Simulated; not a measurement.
# N₂ on a Si(100) slab cut from the P6_3/mmc phase: a line through a two-coordinate scan

One line of a two-coordinate grid on N₂ on a Si(100) slab cut from the P6_3/mmc phase (16 atoms of substrate and one adsorbate in a 2 × 1 cell): height of the N2 axis above the plane of Si13 is varied, at distance N17-N18 = 1.531 Å.

Program: an electronic-structure code. Level of theory: DFT PBE, scalar-relativistic, plane waves, PAW. These are calculated values, not measurements.

11 further runs of the same task are left out: 1 that didn't finish, 10 set aside as unsound or not needed. Runs told in other sessions of the task aren't counted.

### 1 The starting structure

The structure is monoclinic, space group Pm (No. 6). Conventional cell: a = 6.365 Å, b = 7.702 Å, c = 22.253 Å, α = 90.00°, β = 90.00°, γ = 90.00°. Around Si (site symmetry m) lie 3 Si at 2.36 to 2.38 Å. Si (site symmetry 1) is surrounded by 4 Si at 2.36 to 2.38 Å. Around Si (site symmetry 1) lie 4 Si at 2.31 to 2.38 Å. Only part of the 14 independent sites is listed.

Structure file:

```xyz
18
Lattice="7.7022 0.0000 0.0000 0.0000 6.3647 0.0000 0.0000 0.0000 22.2525" Properties=species:S:1:pos:R:3 pbc="T T T"
Si    0.0000    5.9641    4.0000
Si    3.8511    5.9641    4.0000
Si    0.0000    3.5829    4.0000
Si    3.8511    3.5829    4.0000
Si    1.9255    2.7818    5.1117
Si    5.7766    2.7818    5.1117
Si    1.9255    0.4005    5.1117
Si    5.7766    0.4005    5.1117
Si    1.9255    5.9402    7.3491
Si    5.7766    5.9402    7.3491
Si    1.9255    3.6068    7.3491
Si    5.7766    3.6068    7.3491
Si    0.0000    2.7113    8.2525
Si    3.8511    2.7113    8.2525
Si    0.0000    0.4710    8.2525
Si    3.8511    0.4710    8.2525
N     0.0000    1.9458    9.3725
N     0.0000    3.4768    9.3725
```

This is the geometry of the first run shown, built on a cell relaxed beforehand with the same method.

### 2 The scan

Atoms count from 1 in the order of the input.

N2 lies flat over one site of a rigid substrate while its bond length and height are varied.

First coordinate, distance N17-N18: 8 values from 1.000 to 3.000 Å. Second coordinate, height of the N2 axis above the plane of Si13: 8 values from 0.80 to 3.60 Å.

Nothing else is relaxed. Points are written as (first, second).

### 3 Point (1.531 Å, 1.12 Å)

The cell repeats along c, and a dipole correction in the vacuum removes the field between the copies.

The input, input.yaml:

```yaml
crystal:
  lattice:
    - [7.7021642883, 0.0, 0.0]
    - [0.0, 6.3646813592, 0.0]
    - [0.0, 0.0, 22.252543418]
  atoms:
    - { symbol: Si, position: [0.0, 0.9370679227, 0.179754733] }
    - { symbol: Si, position: [0.5, 0.9370679227, 0.179754733] }
    - { symbol: Si, position: [0.0, 0.5629320773, 0.179754733] }
    - { symbol: Si, position: [0.5, 0.5629320773, 0.179754733] }
    - { symbol: Si, position: [0.25, 0.4370679227, 0.2297135909] }
    - { symbol: Si, position: [0.75, 0.4370679227, 0.2297135909] }
    - { symbol: Si, position: [0.25, 0.0629320773, 0.2297135909] }
    - { symbol: Si, position: [0.75, 0.0629320773, 0.2297135909] }
    - { symbol: Si, position: [0.25, 0.9333044641, 0.3302593493] }
    - { symbol: Si, position: [0.75, 0.9333044641, 0.3302593493] }
    - { symbol: Si, position: [0.25, 0.5666955359, 0.3302593493] }
    - { symbol: Si, position: [0.75, 0.5666955359, 0.3302593493] }
    - { symbol: Si, position: [0.0, 0.4259907503, 0.3708584346] }
    - { symbol: Si, position: [0.5, 0.4259907503, 0.3708584346] }
    - { symbol: Si, position: [0.0, 0.0740092497, 0.3708584346] }
    - { symbol: Si, position: [0.5, 0.0740092497, 0.3708584346] }
    - { symbol: "N", position: [0.0, 0.3057176437, 0.4211897598] }
    - { symbol: "N", position: [0.0, 0.546263857, 0.4211897598] }
basis:
  ecutwfc: 420
kpoints:
  mp_grid: { grid: [4, 4, 1] }
hamiltonian:
  xc: pbe
  pseudopotentials: { kind: paw, paw: { folder: soft_1 } }
scf:
  occupations: { method: gaussian, width: 0.05 }
output:
  forces: true
  eigenvalues: true
efield:
  axis: 3
  dipole_correction: true
  ramp_width: 0.04
```

Run with:

```
> dft run input.yaml --threads 1 --pin off --max-ram 3072MiB --backend cpu --events-out ev --progress --plain --runs-dir out
```

What it wrote (excerpt; [...] marks lines left out):

```text
Warning: RAYON_NUM_THREADS=1 ignored (pool sized by the plan → 1); use --threads N
[...]
Pseudopotentials: kind: paw
Pseudopotential: Si, paw, valence charge 4, recommended cutoff 420 eV (normal), <dir>
Pseudopotential: N, paw, valence charge 5, recommended cutoff 420 eV (normal), <dir>
Functional definition: PBE
[...]
Crystal: 18 atoms, lattice volume = 1090.860 Å³
Basis set: ecut = 420 eV, 21327 PW (Γ), exchange–correlation on 108×90×300 points (8 copies of the dense FFT grid, shifted against one another)
Bands: 55, of which v1, the nominal top of the filled ones, is band 37 counted from 1 (36 counted from 0)
Symmetry: 2 space group operations
Space group: Pm (ITA 6), of the structure as read, at distance tolerance 1.0e-4 Å
k-points: 9 of 16 (time reversal used)
[...]
SCF iter   1: F=—  HF=-10932.359973 eV  |F-HF|=—  |Δ(HF+E_count)|=         —  Δρ=5.65e-2  dr2=6.80e1  ethr=3.10e-3  p=-0.000 e·Å  D=-2.89e-8 V/Å  ΔV_dip=0.00 eV  dr2_dipole=7.40e0  V_vac-E_F(+/−)=6.71/6.71 eV  ⟨swp⟩=9.2  Hψ=3298  notcnv=0  defer=25
[...]
SCF iter  12: F=-10921.541782 eV  HF=-10921.541782 eV  |F-HF|=1.80e-7  |Δ(HF+E_count)|=   1.22e-6  Δρ=1.06e-6  dr2=1.68e-8  ethr=1.35e-10  p=-0.188 e·Å  D=-3.11e-2 V/Å  ΔV_dip=0.69 eV  dr2_dipole=5.65e-10  V_vac-E_F(+/−)=5.49/4.80 eV  ⟨swp⟩=21.1  Hψ=4466  notcnv=0
[...]
SCF converged after 12 iterations
Free energy (F): -10921.541782 eV
[...]
E sigma→0 (E₀):  -10921.538302 eV
Entropy (-TS):   -0.006961 eV (-0.387 meV/atom)
Fermi energy:    -1.640019 eV
Dipole field:    D = -0.031091 V/Å  (p = -0.187433 e·Å, saw-weighted, corrected)
Work function:   Φ+ = 5.4879 eV   Φ− = 4.7960 eV
Levels:          The Fermi level and band energies are counted from a zero that moves with the ramp; work functions are not
[...]
--- Forces (eV/Å), atoms counted from 1 ---
  atom   1  Si     0.00000000    -0.80539547     0.61500195
  atom   2  Si     0.00000000    -0.52395476     0.27605808
  atom   3  Si     0.00000000     0.79844771     0.61376885
  atom   4  Si     0.00000000     0.70677076     0.69191977
  atom   5  Si     0.18899162     0.07714895    -0.61939458
  atom   6  Si    -0.18899162     0.07714895    -0.61939458
  atom   7  Si     0.00422851    -0.01367379    -0.52805613
  atom   8  Si    -0.00422851    -0.01367379    -0.52805613
[...]
--- Band table (eV; the first three rows and the last of 9) ---
[...]
```

Wall time 56 s (1 thread of Arm Neoverse V2, shared host); peak memory 1 GiB.

Read from this run: work function 5.49 eV (top face), 4.80 eV (bottom face); dipole along +c -0.187 e·Å per cell.

### 4 Grid point (1.531 Å, 1.44 Å)

input.yaml: that of step 3 with these lines changed.

```diff
@@ -22,4 +22,4 @@
     - { symbol: Si, position: [0.5, 0.0740092497, 0.3708584346] }
-    - { symbol: "N", position: [0.0, 0.3057176437, 0.4211897598] }
-    - { symbol: "N", position: [0.0, 0.546263857, 0.4211897598] }
+    - { symbol: "N", position: [0.0, 0.3057176437, 0.4355701385] }
+    - { symbol: "N", position: [0.0, 0.546263857, 0.4355701385] }
 basis:
```

Run with:

```
> dft run input.yaml --threads 1 --pin off --max-ram 3072MiB --backend cpu --events-out ev --progress --plain --runs-dir out
```

What it wrote (excerpt; [...] marks lines left out):

```text
Warning: RAYON_NUM_THREADS=1 ignored (pool sized by the plan → 1); use --threads N
[...]
[... 4 set-up lines as earlier in the session ...]
[...]
Crystal: 18 atoms, lattice volume = 1090.860 Å³
Basis set: ecut = 420 eV, 21327 PW (Γ), exchange–correlation on 108×90×300 points (8 copies of the dense FFT grid, shifted against one another)
Bands: 55, of which v1, the nominal top of the filled ones, is band 37 counted from 1 (36 counted from 0)
[... 2 set-up lines as earlier in the session ...]
k-points: 9 of 16 (time reversal used)
[...]
SCF converged after 14 iterations
Free energy (F): -10928.245292 eV
[...]
E sigma→0 (E₀):  -10928.240463 eV
Entropy (-TS):   -0.009659 eV (-0.537 meV/atom)
Fermi energy:    -1.617988 eV
Dipole field:    D = -0.031763 V/Å  (p = -0.191483 e·Å, saw-weighted, corrected)
Work function:   Φ+ = 5.4966 eV   Φ− = 4.7898 eV
Levels:          The Fermi level and band energies are counted from a zero that moves with the ramp; work functions are not
[...]
--- Forces (eV/Å), atoms counted from 1 ---
  atom   1  Si     0.00000000    -0.81109814     0.59717634
  atom   2  Si     0.00000000    -0.49890131     0.41403560
  atom   3  Si     0.00000000     0.79326913     0.61153804
  atom   4  Si     0.00000000     0.51610878     0.55426009
  atom   5  Si     0.21755242     0.08692540    -0.58924327
  atom   6  Si    -0.21755242     0.08692540    -0.58924327
  atom   7  Si    -0.04561560     0.03875763    -0.50228109
  atom   8  Si     0.04561560     0.03875763    -0.50228109
[...]
--- Band table (eV; the first three rows and the last of 9) ---
[...]
```

It took 55 s on 1 thread of Arm Neoverse V2, shared host; peak memory 1 GiB.

Read from this run: work function 5.50 eV (top face), 4.79 eV (bottom face); dipole along +c -0.191 e·Å per cell.

### 5 The run at (1.531 Å, 1.76 Å)

input.yaml: that of step 4 with these lines changed.

```diff
@@ -22,4 +22,4 @@
     - { symbol: Si, position: [0.5, 0.0740092497, 0.3708584346] }
-    - { symbol: "N", position: [0.0, 0.3057176437, 0.4355701385] }
-    - { symbol: "N", position: [0.0, 0.546263857, 0.4355701385] }
+    - { symbol: "N", position: [0.0, 0.3057176437, 0.4499505171] }
+    - { symbol: "N", position: [0.0, 0.546263857, 0.4499505171] }
 basis:
```

Run with:

```
> dft run input.yaml --threads 1 --pin off --max-ram 3072MiB --backend cpu --events-out ev --progress --plain --runs-dir out
```

What it wrote (excerpt; [...] marks lines left out):

```text
[...]
SCF converged after 15 iterations
Free energy (F): -10929.103110 eV
[...]
E sigma→0 (E₀):  -10929.091977 eV
Entropy (-TS):   -0.022266 eV (-1.237 meV/atom)
Fermi energy:    -1.589056 eV
Dipole field:    D = -0.027387 V/Å  (p = -0.165103 e·Å, saw-weighted, corrected)
Work function:   Φ+ = 5.4202 eV   Φ− = 4.8108 eV
Levels:          The Fermi level and band energies are counted from a zero that moves with the ramp; work functions are not
[...]
--- Forces (eV/Å), atoms counted from 1 ---
  atom   1  Si     0.00000000    -0.82662601     0.57851796
  atom   2  Si     0.00000000    -0.53719436     0.47069524
  atom   3  Si     0.00000000     0.83569636     0.64269609
  atom   4  Si     0.00000000     0.52981104     0.51614226
  atom   5  Si     0.16247124     0.08951774    -0.50326481
  atom   6  Si    -0.16247124     0.08951774    -0.50326481
  atom   7  Si    -0.01496697     0.00902728    -0.53311909
  atom   8  Si     0.01496697     0.00902728    -0.53311909
[...]
--- Band table (eV; the first three rows and the last of 9) ---
[...]
```

Wall time 51 s (1 thread of Arm Neoverse V2, shared host); peak memory 1 GiB.

From the log: work function 5.42 eV (top face), 4.81 eV (bottom face); dipole along +c -0.165 e·Å per cell.

### 6 Grid point (1.531 Å, 2.08 Å)

input.yaml: that of step 5 with these lines changed.

```diff
@@ -22,4 +22,4 @@
     - { symbol: Si, position: [0.5, 0.0740092497, 0.3708584346] }
-    - { symbol: "N", position: [0.0, 0.3057176437, 0.4499505171] }
-    - { symbol: "N", position: [0.0, 0.546263857, 0.4499505171] }
+    - { symbol: "N", position: [0.0, 0.3057176437, 0.4643308957] }
+    - { symbol: "N", position: [0.0, 0.546263857, 0.4643308957] }
 basis:
```

Run with:

```
> dft run input.yaml --threads 1 --pin off --max-ram 3072MiB --backend cpu --events-out ev --progress --plain --runs-dir out
```

What it wrote (excerpt; [...] marks lines left out):

```text
Warning: RAYON_NUM_THREADS=1 ignored (pool sized by the plan → 1); use --threads N
[...]
[... 4 set-up lines as earlier in the session ...]
[...]
Crystal: 18 atoms, lattice volume = 1090.860 Å³
Basis set: ecut = 420 eV, 21327 PW (Γ), exchange–correlation on 108×90×300 points (8 copies of the dense FFT grid, shifted against one another)
Bands: 55, of which v1, the nominal top of the filled ones, is band 37 counted from 1 (36 counted from 0)
[... 2 set-up lines as earlier in the session ...]
k-points: 9 of 16 (time reversal used)
[...]
SCF converged after 13 iterations
Free energy (F): -10928.722741 eV
[...]
E sigma→0 (E₀):  -10928.719325 eV
Entropy (-TS):   -0.006832 eV (-0.380 meV/atom)
Fermi energy:    -1.537335 eV
Dipole field:    D = -0.025328 V/Å  (p = -0.152687 e·Å, saw-weighted, corrected)
Work function:   Φ+ = 5.3445 eV   Φ− = 4.7809 eV
Levels:          The Fermi level and band energies are counted from a zero that moves with the ramp; work functions are not
[...]
--- Forces (eV/Å), atoms counted from 1 ---
  atom   1  Si     0.00000000    -0.82298982     0.59213111
  atom   2  Si     0.00000000    -0.57604613     0.50792439
  atom   3  Si     0.00000000     0.84319521     0.64434472
  atom   4  Si     0.00000000     0.59271974     0.53861909
  atom   5  Si     0.06991221     0.04039023    -0.48967205
  atom   6  Si    -0.06991221     0.04039023    -0.48967205
  atom   7  Si     0.00573366    -0.02142894    -0.57903307
  atom   8  Si    -0.00573366    -0.02142894    -0.57903307
[...]
--- Band table (eV; the first three rows and the last of 9) ---
[...]
```

It took 52 s on 1 thread of Arm Neoverse V2, shared host; peak memory 1 GiB.

This gives work function 5.34 eV (top face), 4.78 eV (bottom face); dipole along +c -0.153 e·Å per cell.

### 7 The run at (1.531 Å, 2.60 Å)

input.yaml: that of step 6 with these lines changed.

```diff
@@ -22,4 +22,4 @@
     - { symbol: Si, position: [0.5, 0.0740092497, 0.3708584346] }
-    - { symbol: "N", position: [0.0, 0.3057176437, 0.4643308957] }
-    - { symbol: "N", position: [0.0, 0.546263857, 0.4643308957] }
+    - { symbol: "N", position: [0.0, 0.3057176437, 0.487699011] }
+    - { symbol: "N", position: [0.0, 0.546263857, 0.487699011] }
 basis:
```

Run with:

```
> dft run input.yaml --threads 1 --pin off --max-ram 3072MiB --backend cpu --events-out ev --progress --plain --runs-dir out
```

What it wrote (excerpt; [...] marks lines left out):

```text
Warning: RAYON_NUM_THREADS=1 ignored (pool sized by the plan → 1); use --threads N
[...]
[... 4 set-up lines as earlier in the session ...]
[...]
Crystal: 18 atoms, lattice volume = 1090.860 Å³
Basis set: ecut = 420 eV, 21327 PW (Γ), exchange–correlation on 108×90×300 points (8 copies of the dense FFT grid, shifted against one another)
Bands: 55, of which v1, the nominal top of the filled ones, is band 37 counted from 1 (36 counted from 0)
[... 2 set-up lines as earlier in the session ...]
k-points: 9 of 16 (time reversal used)
[...]
SCF converged after 10 iterations
Free energy (F): -10927.961599 eV
[...]
E sigma→0 (E₀):  -10927.959162 eV
Entropy (-TS):   -0.004875 eV (-0.271 meV/atom)
Fermi energy:    -1.542156 eV
Dipole field:    D = -0.030725 V/Å  (p = -0.185224 e·Å, saw-weighted, corrected)
Work function:   Φ+ = 5.4092 eV   Φ− = 4.7254 eV
Levels:          The Fermi level and band energies are counted from a zero that moves with the ramp; work functions are not
[...]
--- Forces (eV/Å), atoms counted from 1 ---
  atom   1  Si     0.00000000    -0.79759424     0.59799750
  atom   2  Si     0.00000000    -0.62406470     0.61515559
  atom   3  Si     0.00000000     0.83496127     0.62834393
  atom   4  Si     0.00000000     0.60030616     0.48082597
  atom   5  Si    -0.02183936    -0.03909002    -0.53224591
  atom   6  Si     0.02183936    -0.03909002    -0.53224591
  atom   7  Si     0.02424674     0.00365162    -0.63778451
  atom   8  Si    -0.02424674     0.00365162    -0.63778451
[...]
--- Band table (eV; the first three rows and the last of 9) ---
[...]
```

It took 45 s on 1 thread of Arm Neoverse V2, shared host; peak memory 1 GiB.

From the log: work function 5.41 eV (top face), 4.73 eV (bottom face); dipole along +c -0.185 e·Å per cell.

### 8 Grid point (1.531 Å, 3.00 Å)

input.yaml: that of step 7 with these lines changed.

```diff
@@ -22,4 +22,4 @@
     - { symbol: Si, position: [0.5, 0.0740092497, 0.3708584346] }
-    - { symbol: "N", position: [0.0, 0.3057176437, 0.487699011] }
-    - { symbol: "N", position: [0.0, 0.546263857, 0.487699011] }
+    - { symbol: "N", position: [0.0, 0.3057176437, 0.5056744843] }
+    - { symbol: "N", position: [0.0, 0.546263857, 0.5056744843] }
 basis:
```

Run with:

```
> dft run input.yaml --threads 1 --pin off --max-ram 3072MiB --backend cpu --events-out ev --progress --plain --runs-dir out
```

What it wrote (excerpt; [...] marks lines left out):

```text
[...]
SCF converged after 12 iterations
Free energy (F): -10927.820903 eV
[...]
E sigma→0 (E₀):  -10927.814970 eV
Entropy (-TS):   -0.011865 eV (-0.659 meV/atom)
Fermi energy:    -1.559316 eV
Dipole field:    D = -0.030360 V/Å  (p = -0.183027 e·Å, saw-weighted, corrected)
Work function:   Φ+ = 5.4055 eV   Φ− = 4.7299 eV
Levels:          The Fermi level and band energies are counted from a zero that moves with the ramp; work functions are not
[...]
--- Forces (eV/Å), atoms counted from 1 ---
  atom   1  Si     0.00000000    -0.79088850     0.62815786
  atom   2  Si     0.00000000    -0.70188422     0.67093189
  atom   3  Si     0.00000000     0.80849847     0.63746769
  atom   4  Si     0.00000000     0.67256836     0.53125867
  atom   5  Si    -0.02546030    -0.01157782    -0.59528915
  atom   6  Si     0.02546030    -0.01157782    -0.59528915
  atom   7  Si     0.02648287    -0.00921703    -0.63599858
  atom   8  Si    -0.02648287    -0.00921703    -0.63599858
[...]
--- Band table (eV; the first three rows and the last of 9) ---
[...]
```

It took 49 s on 1 thread of Arm Neoverse V2, shared host; peak memory 1 GiB.

From the log: work function 5.41 eV (top face), 4.73 eV (bottom face); dipole along +c -0.183 e·Å per cell.

[end of part 1 of 2]
